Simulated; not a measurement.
# C2H9GaO: trial inputs and their diagnosis

Aim: try 3 inputs for C2H9GaO as typed, read how each ends, and find what has to change.

The runs use an electronic-structure code, Gaussian basis; the settings change from run to run.

## Step 1: The molecule

An earlier PBE0-D4 in a triple-zeta def2 set relaxation fixed the geometry.

SMILES `[CH3][GaH-]([CH3])[OH2+]`, 13 atoms, charge 0, spin multiplicity 1.

Atoms are counted from 1 here; the program's logs count them from 0.

Bond lengths: C1–Ga2 1.976 Å, C1–H5 1.094 Å, C1–H6 1.092 Å, C1–H7 1.093 Å, Ga2–C3 1.988 Å, Ga2–O4 2.234 Å, Ga2–H8 1.591 Å, C3–H9 1.094 Å, C3–H10 1.094 Å, C3–H11 1.094 Å, O4–H12 0.963 Å, O4–H13 0.963 Å. Angles: Ga2–C1–H5 110.3°, Ga2–C1–H6 111.6°, Ga2–C1–H7 111.4°, H5–C1–H6 107.4°, H5–C1–H7 107.5°, H6–C1–H7 108.4°, C1–Ga2–C3 119.8°, C1–Ga2–O4 100.2°, C1–Ga2–H8 119.2°, C3–Ga2–O4 95.0°, C3–Ga2–H8 117.9°, O4–Ga2–H8 92.4°, Ga2–C3–H9 110.0°, Ga2–C3–H10 112.7°, Ga2–C3–H11 111.7°, H9–C3–H10 106.8°, H9–C3–H11 106.7°, H10–C3–H11 108.7° and more.

## Step 2: Attempt 1

Input file in.yaml:

```yaml
crystal:
  periodic: [false, false, false]
  atoms:
    - {symbol: C, position_ang: [-1.181866, 1.373741, -0.741438]}
    - {symbol: Ga, position_ang: [-0.488179, -0.377966, -0.144478]}
    - {symbol: C, position_ang: [1.311674, -0.980540, -0.735257]}
    - {symbol: O, position_ang: [0.151373, 0.138696, 1.933072]}
    - {symbol: H, position_ang: [-1.601367, 1.291652, -1.748595]}
    - {symbol: H, position_ang: [-1.975908, 1.736714, -0.085265]}
    - {symbol: H, position_ang: [-0.390278, 2.126089, -0.774846]}
    - {symbol: H, position_ang: [-1.511201, -1.481741, 0.373129]}
    - {symbol: H, position_ang: [1.270242, -1.316118, -1.775832]}
    - {symbol: H, position_ang: [1.688907, -1.821869, -0.147174]}
    - {symbol: H, position_ang: [2.044169, -0.168743, -0.694926]}
    - {symbol: H, position_ang: [-0.365962, -0.419244, 2.522847]}
    - {symbol: H, position_ang: [1.068797, -0.135572, 2.033463]}
basis:
  gaussian: {orbitals: aug-cc-pVTZ}
hamiltonian: {xc: {name: B3LYP-D3}}
accuracy: high
```

Launch:

```sh
$ dft run in.yaml --threads 4 --pin off --events-out ev --progress --plain --max-ram 10444MiB
```

What it wrote:

```text
Error: YAML parse error: error: line 19 column 19: hamiltonian.xc: no functional is named "B3LYP-D3"; the names, which are not case-sensitive, are SVWN5, SPW92, PBE, PBE0, PBEsol, revPBE, revPBE0, RPBE, rPW86-PBE, HSE06, wPBEh, LC-wPBE, HISS, HF, BLYP, B3LYP, B3LYP5, BHLYP, CAM-B3LYP, r2SCAN, r2SCANh, r2SCAN0, r2SCAN50, B97, wB97, wB97X, wB97X-V, B97M-V, wB97M-V, B2PLYP, B2GP-PLYP, PBE0-DH, PBE-QIDH
  --> <input>:19:19
   |
17 | basis:
18 |   gaussian: {orbitals: aug-cc-pVTZ}
19 | hamiltonian: {xc: {name: B3LYP-D3}}
   |                   ^ hamiltonian.xc: no functional is named "B3LYP-D3"; the names, which are not case-sensitive, are SVWN5, SPW92, PBE, PBE0, PBEsol, revPBE, revPBE0, RPBE, rPW86-PBE, HSE06, wPBEh, LC-wPBE, HISS, HF, BLYP, B3LYP, B3LYP5, BHLYP, CAM-B3LYP, r2SCAN, r2SCANh, r2SCAN0, r2SCAN50, B97, wB97, wB97X, wB97X-V, B97M-V, wB97M-V, B2PLYP, B2GP-PLYP, PBE0-DH, PBE-QIDH
20 | accuracy: high
   |
```

Run time: 0.05 s. Hardware: 4 threads of AMD EPYC 9R45, shared host.

What is wrong: The program refused the input. The method's name isn't one that the program takes here. Cure: name a functional that the program knows.

## Step 3: Attempt 2

Input file in.yaml:

```yaml
crystal:
  periodic: [false, false, false]
  atoms:
    - {symbol: C, position_ang: [-1.181866, 1.373741, -0.741438]}
    - {symbol: Ga, position_ang: [-0.488179, -0.377966, -0.144478]}
    - {symbol: C, position_ang: [1.311674, -0.980540, -0.735257]}
    - {symbol: O, position_ang: [0.151373, 0.138696, 1.933072]}
    - {symbol: H, position_ang: [-1.601367, 1.291652, -1.748595]}
    - {symbol: H, position_ang: [-1.975908, 1.736714, -0.085265]}
    - {symbol: H, position_ang: [-0.390278, 2.126089, -0.774846]}
    - {symbol: H, position_ang: [-1.511201, -1.481741, 0.373129]}
    - {symbol: H, position_ang: [1.270242, -1.316118, -1.775832]}
    - {symbol: H, position_ang: [1.688907, -1.821869, -0.147174]}
    - {symbol: H, position_ang: [2.044169, -0.168743, -0.694926]}
    - {symbol: H, position_ang: [-0.365962, -0.419244, 2.522847]}
    - {symbol: H, position_ang: [1.068797, -0.135572, 2.033463]}
basis:
  gaussian: {orbitals: def2-TZVP, final_grid: {core_spheres: 20, valence_spheres: 16, degree: 47}, nuclear_model: gaussian}
magnetization: {spin_polarized: true, initial_magnetization: 8}
hamiltonian: {xc: {name: wB97}, pseudopotentials: {relativity: scalar}}
```

Launched as before.

What it wrote, cut to the lines that bear on the results:

```text
Functional definition: wB97
  name "wB97"
  cite "Chai & Head-Gordon, J. Chem. Phys. 128, 084106 (2008) doi:10.1063/1.2834918"
  cite "Becke, J. Chem. Phys. 107, 8554 (1997) doi:10.1063/1.475007"
[...]
  # The coefficients of nought are those of the uniform gas.
[...]
      + integral(e_c_pw_opposite_spin*poly(b97_u_opposite, 1, cos1, cos2, cos3, cos4))
1275 factors; their error is unknown
451 factors; integrals over basis functions are off by at most 1.2e-5 eV
[...]
mean field -57030.48734649 eV, -2095.8317533307 hartree, gradient 2.7e-5 eV, S^2 20.012883; 6 other end points of the search recorded, 0 dependent functions left out
reference -57030.48734988 eV, -2095.8317534553 hartree; 34, 26 occupied and 161, 169 virtual orbitals, 1275 factors
Total energy: -57030.48734988 eV, -2095.8317534553 hartree
Relativity: scalar
```

Run time: 9 s. Hardware: 4 threads of AMD EPYC 9R45, shared host; peak memory 0.84 GiB.

**Diagnosis.** The run converged, but a converged run isn't a right one. The spin is set far too high for this molecule. It asks for 8 unpaired electrons; the ground state has 0. Its energy belongs to an excited spin state, not the ground state. Fix: set initial_magnetization back to that of the ground state.

## Step 4: Attempt 3

Input file in.yaml:

```yaml
crystal:
  periodic: [false, false, false]
  atoms:
    - {symbol: C, position_ang: [-1.019520, 1.695946, -0.837167]}
    - {symbol: Ga, position_ang: [-0.586216, -0.780636, -0.260922]}
    - {symbol: C, position_ang: [1.485890, -1.083490, -0.811338]}
    - {symbol: O, position_ang: [0.084002, 0.105152, 1.961177]}
    - {symbol: H, position_ang: [-1.579324, 1.343151, -1.772978]}
    - {symbol: H, position_ang: [-1.731299, 1.866342, -0.136149]}
    - {symbol: H, position_ang: [-0.256004, 2.355294, -0.761471]}
    - {symbol: H, position_ang: [-1.751332, -1.561528, 0.547897]}
    - {symbol: H, position_ang: [1.120127, -1.123236, -1.854766]}
    - {symbol: H, position_ang: [1.847829, -1.666366, -0.172873]}
    - {symbol: H, position_ang: [1.884697, -0.517282, -0.651946]}
    - {symbol: H, position_ang: [-0.444463, -0.347233, 2.738068]}
    - {symbol: H, position_ang: [0.912692, -0.230071, 1.888008]}
basis:
  gaussian: {orbitals: pcseg-2, point_charges: [{charge: 2.00, position_ang: [5.827, 0.393, 0.440]}]}
hamiltonian: {xc: {name: B2PLYP}, dispersion: d2}
accuracy: high
output: {forces: true}
```

Launched as before.

What it wrote:

```text
Error: YAML parse error: error: line 19 column 47: hamiltonian.dispersion: `d2` is not `none`, `rvv10`, `d3bj`, `d3bjatm`, `d4` or a map `{method: …, s8: …, a1: …, a2_bohr: …}` (numbers without units, a2 in bohr) or `{method: …, functional: …}`
  --> <input>:19:47
   |
17 | basis:
18 |   gaussian: {orbitals: pcseg-2, point_charges: [{charge: 2.00, position_ang: [5.827, 0.393, 0.440]}]}
19 | hamiltonian: {xc: {name: B2PLYP}, dispersion: d2}
   |                                               ^ hamiltonian.dispersion: `d2` is not `none`, `rvv10`, `d3bj`, `d3bjatm`, `d4` or a map `{method: …, s8: …, a1: …, a2_bohr: …}` (numbers without units, a2 in bohr) or `{method: …, functional: …}`
20 | accuracy: high
21 | output: {forces: true}
   |
```

Run time: 0.05 s. Hardware: 4 threads of AMD EPYC 9R45, shared host.

What is wrong: Refused before any calculation. d2 isn't among the dispersion terms that the program offers. Its coordinates are also moved off the relaxed structure (shortest distance 0.71 Å, against 0.96 Å), and have to be restored too. 

## Step 5: Summary

```csv
attempt,level,ended,cause,time
1,B3LYP-D3/aug-cc-pVTZ,refused,the method's name isn't one that the program takes here,0.05 s
2,wB97/def2-TZVP,converged,the spin is set far too high for this molecule,9 s
3,B2PLYP/pcseg-2,refused,d2 isn't among the dispersion terms that the program offers,0.05 s
```

2 refused, 1 converged. A refusal costs next to no computing time. The dangerous case is the input that converges on a wrong geometry, charge, spin, basis or grid: often only a look at the input shows it.
